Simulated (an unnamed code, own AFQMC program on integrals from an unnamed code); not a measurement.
**SnF4 (singlet): AFQMC on the coupled-cluster ladder at scale of all distances = 1.312, def2-SVP**

How near does AFQMC come to the top of the ladder for SnF4 (singlet)?

Computed with the unnamed code, Gaussian basis, and an in-house AFQMC program on its integrals; all values are calculated. Level: def2-SVP, frozen cores.

Plan: CCSD(T) on RHF; PBE (unrestricted); r2SCAN (unrestricted); PBE0 (unrestricted); B3LYP (unrestricted); wB97M-V (unrestricted); B2PLYP (unrestricted); Phaseless AFQMC, CISD trial on RHF; UHF; CCSD(T) on UHF; Phaseless AFQMC, CISD trial on UHF.

12 further runs of the same task are left out: 3 that didn't finish, 9 set aside as unsound or not needed.

## (1) What is computed

The geometry derives from a PBE0/def2-TZVP stationary point (not a proven minimum). All distances are scaled together. No spin-orbit coupling is included. Elements past krypton take def2 core potentials.

5 atoms, charge 0, spin multiplicity 1.

Atoms are counted from 1 here; the program's logs count them from 0.

No contacts short enough for the rule that draws bonds.

## (2) CCSD(T) on RHF

Input file in.yaml:

```yaml
crystal:
  periodic: [false, false, false]
  atoms:
    - {symbol: Sn, position_ang: [0.000000, 0.000000, 0.000000]}
    - {symbol: F, position_ang: [1.420403, 1.421945, 1.422026]}
    - {symbol: F, position_ang: [-1.426413, -1.417066, 1.420880]}
    - {symbol: F, position_ang: [-1.416494, 1.420964, -1.426897]}
    - {symbol: F, position_ang: [1.422505, -1.425843, -1.416009]}
basis:
  gaussian: {orbitals: def2-SVP}
magnetization: {spin_polarized: false}
correlation: {method: ccsd_t, electrons: outside_noble_gas, hamiltonian_folder: ham}
```

Run with:

```bash
$ dft run in.yaml --threads 1 --pin off --events-out ev --progress --plain --max-ram 16896MiB --backend cuda --devices 0, --max-vram 18GiB
```

The program printed, shortened:

```text
Functional definition: HF
  name "HF"
  cite "Fock, Z. Phys. 61, 126 (1930) doi:10.1007/BF01340294"
  parent pbe
[...]
846 factors; integrals over basis functions are off by at most 3.2e-4 eV
[...]
mean field -16612.19164668 eV, -610.4867828677 hartree, gradient 2.7e-6 eV, S^2 0.000000; 4 other end points of the search recorded, 0 dependent functions left out; unrestricted orbitals would lower it
[...]
determinant -16612.19164668 eV, -610.4867828677 hartree, with singles and doubles -16637.05824569 eV, -611.4006135259 hartree
determinant -16604.17484830 eV, -610.1921709612 hartree, with singles and doubles -16631.60359730 eV, -611.2001588948 hartree
[...]
unrestricted determinant -16614.34058135 eV, -610.5657547600 hartree, S^2 1.1004
13 core orbitals not correlated: weight in the atoms' cores, before any rotation towards them, 0.966 or more for the frozen orbitals, at most 0.034 for the correlated occupied ones
reference -16612.19164668 eV, -610.4867828677 hartree; 16, 16 occupied and 53, 53 virtual orbitals, 846 factors
second order -25.22210373 eV of doubles, -0.00000000 eV of singles
cycle   1  -24.86360046 eV  change    3.0e-3 eV  update   3.2e-3
[...]
cycle   8  -24.86426137 eV  change    1.6e-5 eV  update   7.6e-6
perturbative correction -0.90669431 eV, -0.0333204012 hartree
Total energy: -16637.96260236 eV, -611.4338480208 hartree
```

Wall time 24 s (1 × NVIDIA H100 80GB HBM3 with 1 thread of AMD EPYC 7R13 (Zen 3), shared host); peak host memory 1.5 GiB.

From the report: correlation -25.7710 eV; T1 0.026; largest double amplitude 0.12.

This run also writes the integrals to the folder ham.

## (3) PBE (unrestricted)

in.yaml: that of step 2 with these lines changed.

```diff
@@ -10,3 +10,4 @@
   gaussian: {orbitals: def2-SVP}
-magnetization: {spin_polarized: false}
-correlation: {method: ccsd_t, electrons: outside_noble_gas, hamiltonian_folder: ham}
+magnetization: {spin_polarized: true, initial_magnetization: 0}
+hamiltonian: {xc: {name: PBE}}
+output: {orbitals: {seedname: orbitals}}
```

Run with:

```bash
$ dft run in.yaml --threads 1 --pin off --events-out ev --progress --plain --max-ram 5632MiB --backend cpu
```

The program printed, shortened:

```text
Functional definition: PBE
  name "PBE"
  cite "Perdew, Burke & Ernzerhof, Phys. Rev. Lett. 77, 3865 (1996) doi:10.1103/PhysRevLett.77.3865"
  parent pbe
[...]
883 factors; their error is unknown
[...]
mean field -16676.30507046 eV, -612.8429077337 hartree, gradient 7.2e-6 eV, S^2 0.219876; 25 other end points of the search recorded, 0 dependent functions left out
reference -16676.30510709 eV, -612.8429090798 hartree; 29, 29 occupied and 53, 53 virtual orbitals, 883 factors
Total energy: -16676.30510709 eV, -612.8429090798 hartree
```

Wall time 40 s (1 thread of AMD EPYC 7R13 (Zen 3), shared host); peak memory 1.5 GiB.

From the report: ⟨S²⟩ of the determinant 0.220 (pure singlet: 0.00).

## (4) r2SCAN (unrestricted)

in.yaml: that of step 3 with these lines changed.

```diff
@@ -11,3 +11,2 @@
 magnetization: {spin_polarized: true, initial_magnetization: 0}
-hamiltonian: {xc: {name: PBE}}
-output: {orbitals: {seedname: orbitals}}
+hamiltonian: {xc: {name: r2SCAN}}
```

Same command.

The program printed, shortened:

```text
Functional definition: r2SCAN
  name "r2SCAN"
  cite "Furness, Kaplan, Ning, Perdew & Sun, J. Phys. Chem. Lett. 11, 8208 (2020) doi:10.1021/acs.jpclett.0c02405"
  cite "Furness, Kaplan, Ning, Perdew & Sun, J. Phys. Chem. Lett. 11, 9248 (2020) doi:10.1021/acs.jpclett.0c03077"
  parent r2scan
[...]
883 factors; their error is unknown
[...]
mean field -16683.23231801 eV, -613.0974793857 hartree, gradient 6.4e-6 eV, S^2 0.368061; 24 other end points of the search recorded, 0 dependent functions left out
reference -16683.23233087 eV, -613.0974798584 hartree; 29, 29 occupied and 53, 53 virtual orbitals, 883 factors
Total energy: -16683.23233087 eV, -613.0974798584 hartree
```

Wall time 91 s (1 thread of AMD EPYC 7R13 (Zen 3), shared host); peak memory 1.8 GiB.

From the report: ⟨S²⟩ of the determinant 0.368 (pure singlet: 0.00).

## (5) PBE0 (unrestricted)

in.yaml: that of step 4 with these lines changed.

```diff
@@ -11,2 +11,3 @@
 magnetization: {spin_polarized: true, initial_magnetization: 0}
-hamiltonian: {xc: {name: r2SCAN}}
+hamiltonian: {xc: {name: PBE0}}
+output: {orbitals: {seedname: orbitals}}
```

Same command.

The program printed, shortened:

```text
Functional definition: PBE0
  name "PBE0"
  cite "Adamo & Barone, J. Chem. Phys. 110, 6158 (1999) doi:10.1063/1.478522"
  cite "Perdew, Burke & Ernzerhof, Phys. Rev. Lett. 77, 3865 (1996) doi:10.1103/PhysRevLett.77.3865"
  parent pbe
[...]
846 factors; integrals over basis functions are off by at most 3.2e-4 eV
[...]
mean field -16674.88665989 eV, -612.7907821070 hartree, gradient 2.0e-5 eV, S^2 0.621495; 7 other end points of the search recorded, 0 dependent functions left out
reference -16674.88668629 eV, -612.7907830771 hartree; 29, 29 occupied and 53, 53 virtual orbitals, 846 factors
Total energy: -16674.88668629 eV, -612.7907830771 hartree
```

It took 16 s on 1 thread of AMD EPYC 7R13 (Zen 3), shared host; peak memory 1.8 GiB.

From the report: ⟨S²⟩ of the determinant 0.621 (pure singlet: 0.00). The determinant is far from a pure spin state, so its energy mixes those of several spin states (harmless only where they are near-degenerate, as at dissociation).

## (6) B3LYP (unrestricted)

in.yaml: that of step 5 with these lines changed.

```diff
@@ -11,3 +11,2 @@
 magnetization: {spin_polarized: true, initial_magnetization: 0}
-hamiltonian: {xc: {name: PBE0}}
-output: {orbitals: {seedname: orbitals}}
+hamiltonian: {xc: {name: B3LYP}}
```

Same command.

The program printed, shortened:

```text
Functional definition: B3LYP
  name "B3LYP"
  cite "Stephens, Devlin, Chabalowski & Frisch, J. Phys. Chem. 98, 11623 (1994) doi:10.1021/j100096a001"
  cite "Becke, Phys. Rev. A 38, 3098 (1988) doi:10.1103/PhysRevA.38.3098"
  cite "Lee, Yang & Parr, Phys. Rev. B 37, 785 (1988) doi:10.1103/PhysRevB.37.785"
  cite "Vosko, Wilk & Nusair, Can. J. Phys. 58, 1200 (1980) doi:10.1139/p80-159"
[...]
846 factors; integrals over basis functions are off by at most 3.2e-4 eV
[...]
mean field -16687.33085864 eV, -613.2480979761 hartree, gradient 8.3e-6 eV, S^2 0.537892; 10 other end points of the search recorded, 0 dependent functions left out
reference -16687.33107311 eV, -613.2481058576 hartree; 29, 29 occupied and 53, 53 virtual orbitals, 846 factors
Total energy: -16687.33107311 eV, -613.2481058576 hartree
```

It took 21 s on 1 thread of AMD EPYC 7R13 (Zen 3), shared host; peak memory 1.8 GiB.

From the report: ⟨S²⟩ of the determinant 0.538 (pure singlet: 0.00). The determinant is far from a pure spin state, so its energy mixes those of several spin states (harmless only where they are near-degenerate, as at dissociation).

## (7) wB97M-V (unrestricted)

in.yaml: that of step 6 with these lines changed.

```diff
@@ -11,2 +11,3 @@
 magnetization: {spin_polarized: true, initial_magnetization: 0}
-hamiltonian: {xc: {name: B3LYP}}
+hamiltonian: {xc: {name: wB97M-V}}
+output: {orbitals: {seedname: orbitals}}
```

Same command.

The program printed, shortened:

```text
Functional definition: wB97M-V
  name "wB97M-V"
  cite "Mardirossian & Head-Gordon, J. Chem. Phys. 144, 214110 (2016) doi:10.1063/1.4952647"
  cite "Becke, J. Chem. Phys. 107, 8554 (1997) doi:10.1063/1.475007"
  cite "Vydrov & Van Voorhis, J. Chem. Phys. 133, 244103 (2010) doi:10.1063/1.3521275"
  # Of w^i u^j: cxij and so on, Table III.
[...]
  gx(w, u) = 1 - cx + cx01*u + cx10*w
  gss(w, u) = css00 + css04*u^4 + css10*w + css20*w^2 + css43*w^4*u^3
  gos(w, u) = cos00 + cos10*w + (cos20 + cos21*u)*w^2 + (cos60 + cos61*u)*w^6
[...]
      + integral(e_c_pw_mod_opposite_spin*gos(b97_w_opposite, b97_u_opposite)) + vv10(b, c)
846 factors; integrals over basis functions are off by at most 3.2e-4 eV
175 factors; integrals over basis functions are off by at most 6.8e-6 eV
[...]
mean field -16680.38127755 eV, -612.9927055815 hartree, gradient 2.4e-5 eV, S^2 0.525126; 9 other end points of the search recorded, 0 dependent functions left out
reference -16680.38131958 eV, -612.9927071261 hartree; 29, 29 occupied and 53, 53 virtual orbitals, 846 factors
Total energy: -16680.38131958 eV, -612.9927071261 hartree
```

Wall time 62 s (1 thread of AMD EPYC 7R13 (Zen 3), shared host); peak memory 1.8 GiB.

From the report: ⟨S²⟩ of the determinant 0.525 (pure singlet: 0.00). The determinant is far from a pure spin state, so its energy mixes those of several spin states (harmless only where they are near-degenerate, as at dissociation).

## (8) B2PLYP (unrestricted)

in.yaml: that of step 7 with these lines changed.

```diff
@@ -11,3 +11,3 @@
 magnetization: {spin_polarized: true, initial_magnetization: 0}
-hamiltonian: {xc: {name: wB97M-V}}
-output: {orbitals: {seedname: orbitals}}
+hamiltonian: {xc: {name: B2PLYP}}
+correlation: {electrons: outside_noble_gas}
```

Same command.

The program printed, shortened:

```text
Functional definition: B2PLYP
  name "B2PLYP"
  cite "Grimme, J. Chem. Phys. 124, 034108 (2006) doi:10.1063/1.2148954"
  cite "Becke, Phys. Rev. A 38, 3098 (1988) doi:10.1103/PhysRevA.38.3098"
  cite "Lee, Yang & Parr, Phys. Rev. B 37, 785 (1988) doi:10.1103/PhysRevB.37.785"
[...]
846 factors; integrals over basis functions are off by at most 3.2e-4 eV
[...]
mean field -16661.87767791 eV, -612.3127108369 hartree, gradient 1.0e-6 eV, S^2 0.992227; 12 other end points of the search recorded, 0 dependent functions left out
13 core orbitals not correlated, not the lowest: weight in the atoms' cores, before any rotation towards them, 0.661 or more for the frozen orbitals, at most 0.339 for the correlated occupied ones
reference -16661.87781035 eV, -612.3127157039 hartree; 16, 16 occupied and 53, 53 virtual orbitals, 846 factors
second order -27.19687024 eV of doubles, -0.00000000 eV of singles
Total energy: -16669.22096532 eV, -612.5825716716 hartree
```

Wall time 37 s (1 thread of AMD EPYC 7R13 (Zen 3), shared host); peak memory 1.8 GiB.

From the report: ⟨S²⟩ of the determinant 0.992 (pure singlet: 0.00). The determinant is far from a pure spin state, so its energy mixes those of several spin states (harmless only where they are near-degenerate, as at dissociation).

(Continued in part 2 of 2.)
